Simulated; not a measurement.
# Cr2B3: a relaxation, part 2 of 4

Aim: relax the cell and atoms of Cr2B3.

DFT PBEsol, scalar-relativistic, plane waves, PAW. The steps go on from the part before.

### 3 A loose first relaxation

input.yaml

```yaml
crystal:
  lattice:
    - [1.5132, -9.0575, 0.0]
    - [1.5132, 9.0575, 0.0]
    - [0.0, 0.0, 2.9542]
  atoms:
    - { symbol: Cr, position: [0.2963, 0.7037, 0.75] }
    - { symbol: Cr, position: [0.7037, 0.2963, 0.25] }
    - { symbol: Cr, position: [0.57234, 0.42766, 0.75], spin: 0.62 }
    - { symbol: Cr, position: [0.42766, 0.57234, 0.25], spin: 0.62 }
    - { symbol: B, position: [0.9764, 0.0236, 0.75] }
    - { symbol: B, position: [0.0236, 0.9764, 0.25] }
    - { symbol: B, position: [0.1713, 0.8287, 0.75] }
    - { symbol: B, position: [0.8287, 0.1713, 0.25] }
    - { symbol: B, position: [0.8814, 0.1186, 0.75] }
    - { symbol: B, position: [0.1186, 0.8814, 0.25] }
basis:
  ecutwfc: 420
kpoints:
  mp_grid: { grid: [6, 6, 6] }
hamiltonian:
  xc: pbesol
scf:
  occupations: { method: gaussian, width: 0.1 }
output:
  forces: true
  stress: true
  eigenvalues: true
  populations: true
magnetization:
  spin_polarized: true
relax:
  adjacent_minimum: "off"
  f_tol: 0.05
  max_steps: 80
  cell: { stress_tol: 0.5 }
```

On the command line:

```
> dft run input.yaml --threads 2 --pin off --max-ram 5120MiB --backend cpu --events-out ev --progress --plain --runs-dir out
```

Log:

```text
Warning: RAYON_NUM_THREADS=2 ignored (pool sized by the plan → 2); use --threads N
basis.fft_grid_basis auto: the FFT boxes are laid along the combinations [[1, 1, 0], [0, 1, 0], [0, 0, 1]] of the cell's own vectors, 3.026, 9.183 and 2.954 Å long. The dense box has 24×64×20 points. Along the cell's own vectors, as sized, it would have 64×64×20, 2.67 times as many. Of the 8 symmetry operations that the crystal satisfies within crystal.symmetry.tolerance (time reversal apart; of a slab, those that keep its plane) the dense box along the cell's own vectors carries 8, and the one as laid loses 4 of those. basis.fft_grid_basis: typed keeps the cell's own vectors: state it where this run's energies or levels are differenced outside the engine with another run's, or held beside a run that keeps those vectors.
Engine: dft, aarch64-unknown-linux-gnu
Pseudopotentials: kind: paw
Pseudopotential: Cr, paw, valence charge 14, recommended cutoff 420 eV (normal), Cr.paw
Pseudopotential: B, paw, valence charge 3, recommended cutoff 420 eV (normal), B.paw
Functional definition: PBEsol
  exchange = pbesol_x
  correlation = pbesol_c
Crystal: 10 atoms, lattice volume = 80.979 Å³
Basis set: ecut = 420 eV, 1551 PW (Γ), FFT grids on a1+a2, a2, a3, exchange–correlation on 48×128×40 points (8 copies of the dense FFT grid, shifted against one another)
Bands: 48, of which v1, the nominal top of the filled ones, is band 37 counted from 1 (36 counted from 0)
Symmetry: 8 space group operations
Space group: Cmcm (ITA 63), of the structure as read, at distance tolerance 4.3e-5 Å
Magnetic group: BNS 63.457 (UNI 555), of the structure as read, at distance tolerance 4.3e-5 Å
k-points: 52 of 216
Non-local potential: Cr, projectors of the file, l = 0: 3, l = 1: 2, l = 2: 3, l = 3: 1
Non-local potential: B, projectors of the file, l = 0: 2, l = 1: 2, l = 2: 1
PAW form: soft (Blöchl's): semilocal exchange-correlation on the pseudo side does not see the compensation charge
PAW frozen core: Cr, regenerated for the run's functional, and the local potential with it (the file was generated under x = pbe(κ = 0.804, μ = 0.2195149727645171), c = pbe(β = 0.06672455060314922))
PAW frozen core: B, regenerated for the run's functional, and the local potential with it (the file was generated under x = pbe(κ = 0.804, μ = 0.2195149727645171), c = pbe(β = 0.06672455060314922))
PAW one-centre angular grid: Cr, 590 points (default); XC on 64 Gauss nodes
PAW one-centre angular grid: B, 110 points (default); XC on 64 Gauss nodes
Initial density: superposition of atomic densities (chi_scale 0.1, normalization cell)
Starting moments: Σ|m| = 1.24 μB on 2 of 10 sites
Initial wavefunctions: pseudopotential atomic-orbital guess
Functional: x = pbesol(κ = 0.804, μ = 0.12345679012345678), c = pbesol(β = 0.046)
SCF iter   1: F=—  HF=-14335.822812 eV  |F-HF|=—  |Δ(HF+E_count)|=         —  Δρ=1.55e-1 (↑1.55e-1 ↓1.45e-1)  dr2=8.89e1  dr2_m=4.04e-2  M=0.828 μB ∫|m|=0.914 μB  β_m=0.30  ethr=3.10e-3  ⟨swp⟩=6.2  Hψ=18299  notcnv=0
Mixer restart at iter 1: flushing history
preconditioner: auto → Kerker (q_TF=auto, 2.688 Å⁻¹)  [metal: Δε(μ)=0.002 eV  Ē_g=8.133 eV  σ=0.100 eV  W_gap=0.01  n_scr=24 (ndim 8)  ℏωp=26.7 eV  f_vac=0.000  D(μ)=5.62/eV (n_scr^D=68)]
spin=Collinear: Kerker preconditioning applied to the charge; magnetization (m = ρ↑ − ρ↓) channel mixes plain (no charge-response kernel on spin).
SCF iter   2: F=—  HF=-14322.081468 eV  |F-HF|=—  |Δ(HF+E_count)|=    1.37e1  Δρ=6.29e-2 (↑6.29e-2 ↓6.17e-2)  dr2=1.86e1  dr2_m=4.18e-3  M=0.894 μB ∫|m|=0.984 μB  β_m=0.40  ethr=3.10e-3  ⟨swp⟩=3.8  Hψ=12492  notcnv=0  defer=282
SCF iter   3: F=—  HF=-14316.458108 eV  |F-HF|=—  |Δ(HF+E_count)|=    5.62e0  Δρ=2.13e-2 (↑2.13e-2 ↓2.04e-2)  dr2=9.15e-1  dr2_m=5.73e-3  M=0.911 μB ∫|m|=1.038 μB  β_m=0.68  ethr=3.10e-3  ⟨swp⟩=3.7  Hψ=11969  notcnv=0  defer=269
SCF iter   4: F=—  HF=-14317.232158 eV  |F-HF|=—  |Δ(HF+E_count)|=   7.74e-1  Δρ=3.04e-3 (↑2.78e-3 ↓3.04e-3)  dr2=3.29e-2  dr2_m=2.15e-4  M=0.877 μB ∫|m|=1.038 μB  β_m=0.84  ethr=1.24e-3  ⟨swp⟩=2.1  Hψ=10156  notcnv=0  defer=266
SCF iter   5: F=—  HF=-14317.331530 eV  |F-HF|=—  |Δ(HF+E_count)|=         —  Δρ=9.71e-3 (↑9.71e-3 ↓6.09e-3)  dr2=1.60e-1  dr2_m=8.67e-3  M=0.952 μB ∫|m|=1.184 μB  β_m=0.84  ethr=4.44e-5  ⟨swp⟩=2.0  Hψ=9718  notcnv=0  defer=266
Mixer restart at iter 5: flushing history
SCF iter   6: F=—  HF=-14317.342997 eV  |F-HF|=—  |Δ(HF+E_count)|=   1.15e-2  Δρ=8.50e-3 (↑8.50e-3 ↓4.97e-3)  dr2=1.08e-1  dr2_m=2.99e-3  M=0.850 μB ∫|m|=1.115 μB  β_m=0.64  ethr=4.44e-5  ⟨swp⟩=3.0  Hψ=10488  notcnv=0  defer=266
SCF iter   7: F=—  HF=-14317.322760 eV  |F-HF|=—  |Δ(HF+E_count)|=   2.02e-2  Δρ=1.28e-3 (↑1.28e-3 ↓8.79e-4)  dr2=6.23e-4  dr2_m=7.47e-4  M=0.914 μB ∫|m|=1.185 μB  β_m=0.82  ethr=4.44e-5  ⟨swp⟩=2.0  Hψ=10386  notcnv=0  defer=265
SCF iter   8: F=—  HF=-14317.322820 eV  |F-HF|=—  |Δ(HF+E_count)|=   6.04e-5  Δρ=1.09e-3 (↑8.61e-4 ↓1.09e-3)  dr2=2.10e-4  dr2_m=6.38e-4  M=0.933 μB ∫|m|=1.225 μB  β_m=0.91  ethr=8.42e-7  ⟨swp⟩=2.0  Hψ=8308  notcnv=0  defer=265
SCF iter   9: F=—  HF=-14317.322975 eV  |F-HF|=—  |Δ(HF+E_count)|=   1.55e-4  Δρ=1.28e-3 (↑1.28e-3 ↓7.78e-4)  dr2=4.33e-4  dr2_m=7.35e-4  M=0.960 μB ∫|m|=1.270 μB  β_m=0.33  ethr=2.84e-7  ⟨swp⟩=2.1  Hψ=8885  notcnv=0  defer=265
SCF iter  10: F=—  HF=-14317.322905 eV  |F-HF|=—  |Δ(HF+E_count)|=   7.06e-5  Δρ=7.66e-4 (↑7.66e-4 ↓5.98e-4)  dr2=7.21e-5  dr2_m=3.30e-4  M=0.977 μB ∫|m|=1.300 μB  β_m=0.64  ethr=2.84e-7  ⟨swp⟩=2.0  Hψ=8144  notcnv=0  defer=265
SCF iter  11: F=—  HF=-14317.322977 eV  |F-HF|=—  |Δ(HF+E_count)|=   7.27e-5  Δρ=4.62e-4 (↑4.62e-4 ↓3.66e-4)  dr2=3.00e-5  dr2_m=1.24e-4  M=1.019 μB ∫|m|=1.367 μB  β_m=0.99  ethr=9.74e-8  ⟨swp⟩=2.4  Hψ=8626  notcnv=0  defer=265
SCF iter  12: F=—  HF=-14317.322998 eV  |F-HF|=—  |Δ(HF+E_count)|=   2.08e-5  Δρ=1.94e-4 (↑7.30e-5 ↓1.94e-4)  dr2=6.22e-5  dr2_m=8.66e-6  M=1.072 μB ∫|m|=1.444 μB  β_m=0.99  ethr=4.05e-8  ⟨swp⟩=2.9  Hψ=9409  notcnv=0  defer=265
SCF iter  13: F=—  HF=-14317.322997 eV  |F-HF|=—  |Δ(HF+E_count)|=   6.56e-7  Δρ=4.80e-5 (↑4.80e-5 ↓2.75e-5)  dr2=2.76e-6  dr2_m=5.24e-7  M=1.067 μB ∫|m|=1.431 μB  β_m=1.00  ethr=4.05e-8  ⟨swp⟩=2.1  Hψ=7039  notcnv=0  defer=265
SCF iter  14: F=—  HF=-14317.322998 eV  |F-HF|=—  |Δ(HF+E_count)|=   4.64e-7  Δρ=2.90e-5 (↑2.90e-5 ↓1.46e-5)  dr2=2.93e-6  dr2_m=5.03e-8  M=1.069 μB ∫|m|=1.433 μB  β_m=1.00  ethr=3.73e-9  ⟨swp⟩=2.0  Hψ=6949  notcnv=0  defer=265
SCF iter  15: F=—  HF=-14317.322998 eV  |F-HF|=—  |Δ(HF+E_count)|=   2.31e-8  Δρ=1.43e-5 (↑1.43e-5 ↓8.30e-6)  dr2=8.89e-7  dr2_m=1.11e-8  M=1.069 μB ∫|m|=1.433 μB  β_m=1.00  ethr=3.73e-9  ⟨swp⟩=1.6  Hψ=5265  notcnv=0  defer=265
SCF iter  16: F=—  HF=-14317.322998 eV  |F-HF|=—  |Δ(HF+E_count)|=   7.17e-9  Δρ=7.73e-6 (↑4.63e-6 ↓7.73e-6)  dr2=1.29e-7  dr2_m=4.16e-9  M=1.070 μB ∫|m|=1.433 μB  β_m=0.88  ethr=1.20e-9  ⟨swp⟩=2.0  Hψ=6357  notcnv=0  defer=265
SCF iter  17: F=—  HF=-14317.322998 eV  |F-HF|=—  |Δ(HF+E_count)|=   1.26e-8  Δρ=5.43e-6 (↑5.43e-6 ↓2.40e-6)  dr2=3.16e-8  dr2_m=9.11e-9  M=1.070 μB ∫|m|=1.434 μB  β_m=0.94  ethr=1.75e-10  ⟨swp⟩=2.4  Hψ=7562  notcnv=0  defer=265
SCF iter  18: F=—  HF=-14317.322998 eV  |F-HF|=—  |Δ(HF+E_count)|=  4.38e-10  Δρ=1.28e-6 (↑1.28e-6 ↓8.58e-7)  dr2=4.71e-9  dr2_m=2.20e-10  M=1.071 μB ∫|m|=1.434 μB  β_m=0.85  ethr=4.27e-11  ⟨swp⟩=1.6  Hψ=6294  notcnv=0  defer=265
SCF iter  19: F=-14317.322998 eV  HF=-14317.322998 eV  |F-HF|=1.20e-8  |Δ(HF+E_count)|=  7.46e-11  Δρ=1.53e-6 (↑1.53e-6 ↓9.17e-7)  dr2=1.23e-8  dr2_m=1.20e-10  M=1.071 μB ∫|m|=1.434 μB  ethr=6.37e-12  ⟨swp⟩=7.7  Hψ=16413  notcnv=0
SCF 1 converged in 19 iterations: F = -14317.322998 eV  dr2 = 1.23e-8
relax step   1: F+E_penalty+E_count = -14317.32299790 eV  Δ(F+E_penalty+E_count) = +0.000e0 eV  max|allowed force component| = 4.718e-1 eV/Å  Δτ_max = 0.0000 Å  P = -14.458 GPa  Ω = 80.979 Å³  (19 SCF iters, dr2 threshold 1.00e-7 eV, accepted)
[... 23 lines left out ...]
relax step   2: F+E_penalty+E_count = -14317.56586063 eV  Δ(F+E_penalty+E_count) = -2.429e-1 eV  max|allowed force component| = 4.083e-1 eV/Å  Δτ_max = 0.0125 Å  P = -6.456 GPa  Ω = 78.241 Å³  energy of the carried Pulay correction = +3.690e-3 eV  (13 SCF iters, dr2 threshold 1.00e-6 eV, accepted)
[... 17 lines left out ...]
relax step   3: F+E_penalty+E_count = -14317.60473590 eV  Δ(F+E_penalty+E_count) = -3.888e-2 eV  max|allowed force component| = 1.758e-1 eV/Å  Δτ_max = 0.0165 Å  P = +5.443 GPa  Ω = 75.134 Å³  energy of the carried Pulay correction = +8.036e-3 eV  (10 SCF iters, dr2 threshold 1.00e-6 eV, accepted)
[... 20 lines left out ...]
relax step   4: F+E_penalty+E_count = -14317.64036625 eV  Δ(F+E_penalty+E_count) = -3.563e-2 eV  max|allowed force component| = 8.786e-2 eV/Å  Δτ_max = 0.0088 Å  P = -0.027 GPa  Ω = 76.470 Å³  energy of the carried Pulay correction = +6.147e-3 eV  (12 SCF iters, dr2 threshold 1.00e-6 eV, accepted)
[... 16 lines left out ...]
relax step   5: F+E_penalty+E_count = -14317.64144588 eV  Δ(F+E_penalty+E_count) = -1.080e-3 eV  max|allowed force component| = 4.833e-2 eV/Å  Δτ_max = 0.0106 Å  P = -0.080 GPa  Ω = 76.479 Å³  energy of the carried Pulay correction = +6.134e-3 eV  (10 SCF iters, dr2 threshold 4.82e-7 eV, accepted)
[... 17 lines left out ...]
relax step   6: F+E_penalty+E_count = -14317.63686770 eV  Δ(F+E_penalty+E_count) = +4.578e-3 eV  max|allowed force component| = 4.859e-2 eV/Å  Δτ_max = 0.0000 Å  P = -0.139 GPa  Ω = 76.479 Å³  stress off target by 3.02e-1 GPa  SCF on the basis re-selected at this cell (its energy is not comparable with the rows above)  (10 SCF iters)
basis re-selected at this cell: Δ(F+E_penalty+E_count) = +4.578e-3 eV, ΔP = -0.059 GPa vs the last step (what re-selecting the basis moved, of the pressure what is left beyond the Pulay correction that the steps carried, after the strain that the cell walked since its last selection, with what the two solves' SCF thresholds leave and, on support functions, any second-order correction that the steps lacked; it is no measure of the basis error at this ecutwfc). The dense FFT grid was sized anew with the basis: this SCF ran on 20×64×20 points, the steps before it on 24×64×20, so part of this shift can come from that change (see relax.cell in the input reference). This SCF's stress stands 3.02e-1 GPa from its target on what of the cell is left free (relax.cell.stress_tol is 5.00e-1 GPa) and its largest allowed force component is 4.86e-2 eV/Å (relax.f_tol is 5.00e-2 eV/Å): within both
SCF converged after 10 iterations
Magnetization: -0.0000 μB (37.0000 up, 37.0000 down)
Absolute magnetization: 0.0000 μB (∫|ρ↑−ρ↓|, with the PAW one-centre terms)
Spin contamination: 0.0000 ħ² per cell (⟨S²⟩ above its minimum at these occupations)
Per-site moments (μB) at R_I (Å): [(9.5579335437884e-9, 0.8637986205149943), (9.557933768390076e-9, 0.8637986205149943), (-1.3328024122527387e-8, 0.9186036117785573), (-1.3328024053370675e-8, 0.9186036117785573), (2.5818771861091373e-10, 0.6992441401629511), (2.5818774652595627e-10, 0.6992441401629511), (-4.698437608381578e-10, 0.7274192470944656), (-4.698436947573186e-10, 0.7274192470944656), (5.636812568488702e-11, 0.7084283655207008), (5.636808250511232e-11, 0.7084283655207008)]
Free energy (F): -14317.636868 eV
Harris-Foulkes:  -14317.636868 eV  (|F-HF|=6.69e-9)
Internal energy: -14317.609558 eV  (E = F + TS)
E sigma→0 (E₀):  -14317.623213 eV
Entropy (-TS):   -0.027310 eV (-2.731 meV/atom)
Fermi energy:    18.201994 eV
--- Per-component energies (eV) ---
  E_band       = -490.166092
  E_kinetic    = 1692.095421
  E_local      = -5506.795989  (includes V_loc(G=0)·N_el)
  E_nonlocal   = 388.925914
  E_hartree    = 2432.899122
  E_xc         = -758.871841
  E_vxc        = -955.404955  (∫ρ·V_xc dr)
  E_paw        = -5123.576048  (= ΣΔE_a)
  E_vpaw       = -974.787218  (= ΣTr[D̂ρ^β])
  E_aug_tail   = 0.001335  (compensation charges beyond the density's cutoff)
  E_ewald      = -7443.015735
  E_core_change = 0.728264  (= ΣΔE_core)
  E_smearing   = -0.027310  (= −TS)
  E_closure    = 0.000000  (closes the sum)
  Σ components = -14317.636868   (vs F -14317.636868, Δ=0.00e0)
--- Forces (eV/Å), atoms counted from 1 ---
  atom   1  Cr    -0.00000000     0.01297281     0.00000000
  atom   2  Cr     0.00000000    -0.01297281    -0.00000000
  atom   3  Cr    -0.00000000     0.01459575     0.00000000
  atom   4  Cr     0.00000000    -0.01459575    -0.00000000
  atom   5  B     -0.00000000     0.01771516     0.00000000
  atom   6  B      0.00000000    -0.01771516    -0.00000000
  atom   7  B      0.00000000     0.04859287     0.00000000
  atom   8  B      0.00000000    -0.04859287    -0.00000000
  atom   9  B      0.00000000     0.02842103    -0.00000000
  atom  10  B      0.00000000    -0.02842103     0.00000000
  max |Σ_I F_I| component: 6.94e-18 eV/Å
--- Stress (GPa, compression-positive) ---
       -0.079062       0.000000       0.000000
        0.000000      -0.036990      -0.000000
        0.000000      -0.000000      -0.301570
  P = ⅓ Tr σ = -0.1392 GPa (-1.392 kbar)
--- Band table (eV; the first three rows and the last of 104) ---
  k-point 0 ↑: bands = ["-53.8108", "-53.8004", "-53.5114", "-53.4377", "-25.3696", "-25.3612", "-25.3565", "-25.2646", "-25.2061", "-25.1839", "-25.0746", "-25.0041", "-24.9800", "-24.9394", "-24.8379", "-24.7993", "3.2970", "4.7425", "5.9006", "8.6317", "10.5175", "13.2832", "13.7707", "13.7745", "14.2228", "14.2776", "14.3638", "14.4164", "14.6089", "14.7174", "14.8849", "15.3810", "15.7791", "17.6100", "17.6575", "17.6951", "17.8046", "17.9429", "18.2239", "18.6075", "18.6235", "19.0081", "19.8558", "19.8579", "19.9980", "20.0951", "20.2636", "22.4599"]
[... 3 lines left out ...]
--- Relaxed structure (5 steps of the walk, 5 accepted, 1 SCFs on fresh bases) ---
  F+E_penalty+E_count = -14317.63686770 eV   max|allowed force component| = 4.859e-2 eV/Å   (the final SCF, on the basis selected at the relaxed cell)
  cell:  # Å, volume = 76.4792 Å³
    - [1.4454248399720024, -9.010952771540042, 5.691846223173162e-18]
    - [1.4454248399720024, 9.010952771540042, -5.691846223173159e-18]
    - [2.6794961780678196e-33, -1.8564562089426613e-18, 2.935938931877876]
  atoms:
    - { symbol: Cr, position: [0.29711147405682536, 0.7028885259431743, 0.75] }
    - { symbol: Cr, position: [0.7028885259431743, 0.29711147405682536, 0.25] }
    - { symbol: Cr, position: [0.5718946256168935, 0.42810537438310636, 0.75] }
    - { symbol: Cr, position: [0.42810537438310636, 0.5718946256168935, 0.25] }
    - { symbol: B, position: [0.9764820399052375, 0.02351796009476237, 0.75] }
    - { symbol: B, position: [0.02351796009476237, 0.9764820399052375, 0.25] }
    - { symbol: B, position: [0.17303238478683763, 0.8269676152131622, 0.75] }
    - { symbol: B, position: [0.8269676152131622, 0.17303238478683763, 0.25] }
    - { symbol: B, position: [0.8811867841329399, 0.11881321586705967, 0.75] }
    - { symbol: B, position: [0.11881321586705967, 0.8811867841329399, 0.25] }
--- Löwdin populations: 10 sites ---
  site symbol       q [e]    m [muB]
     0     Cr     13.4881     0.0000
     1     Cr     13.4881     0.0000
     2     Cr     13.3723    -0.0000
     3     Cr     13.3723    -0.0000
     4      B      3.2959     0.0000
     5      B      3.2959     0.0000
     6      B      3.4178    -0.0000
     7      B      3.4178    -0.0000
     8      B      3.3250     0.0000
     9      B      3.3250     0.0000
  spilling = 0.002726 (of n_electrons = 74.000000)
```

Run time: 2.1 min. Hardware: 2 threads of Arm Neoverse V1, shared host; peak memory 0.61 GiB.

Step by step:

| step | energy from step 1 (eV/cell) | largest force component (eV/Å) | pressure (GPa) | volume (Å³) |
| --- | --- | --- | --- | --- |
| 1 | 0.0000 | 0.4718 | -14.46 | 80.98 |
| 2 | -0.2429 | 0.4083 | -6.46 | 78.24 |
| 3 | -0.2817 | 0.1758 | 5.44 | 75.13 |
| 4 | -0.3174 | 0.0879 | -0.03 | 76.47 |
| 5 | -0.3184 | 0.0483 | -0.08 | 76.48 |
| 6 | -0.3139 | 0.0486 | -0.14 | 76.48 |

Step 1 is the start. Step 6 repeats the geometry before it on a plane-wave basis chosen anew for that cell, so its energy need not be comparable with the rows above.

Lengths and angles in the start's conventional setting:

|  | before | after | change |
| --- | --- | --- | --- |
| a (Å) | 3.026 | 2.891 | -4.5 % |
| b (Å) | 18.115 | 18.022 | -0.5 % |
| c (Å) | 2.954 | 2.936 | -0.6 % |
| volume (Å³/atom) | 8.10 | 7.65 | -5.6 % |
| shortest distance (Å) | 1.707 | 1.695 | -0.7 % |
| space group (0.01 Å) | Cmcm | Cmcm | same |

Forces and stress were held to the start's 8 operations: a distortion of lower symmetry was not tested.

By site:

```csv
atom,Löwdin electrons
Cr1,13.49
Cr2,13.49
Cr3,13.37
Cr4,13.37
B5,3.30
B6,3.30
B7,3.42
B8,3.42
B9,3.32
B10,3.32
```

The Löwdin counts miss 0.20 of the 74 electrons, which the atomic orbitals do not span, so they are no charges.

[end of part 2 of 4]
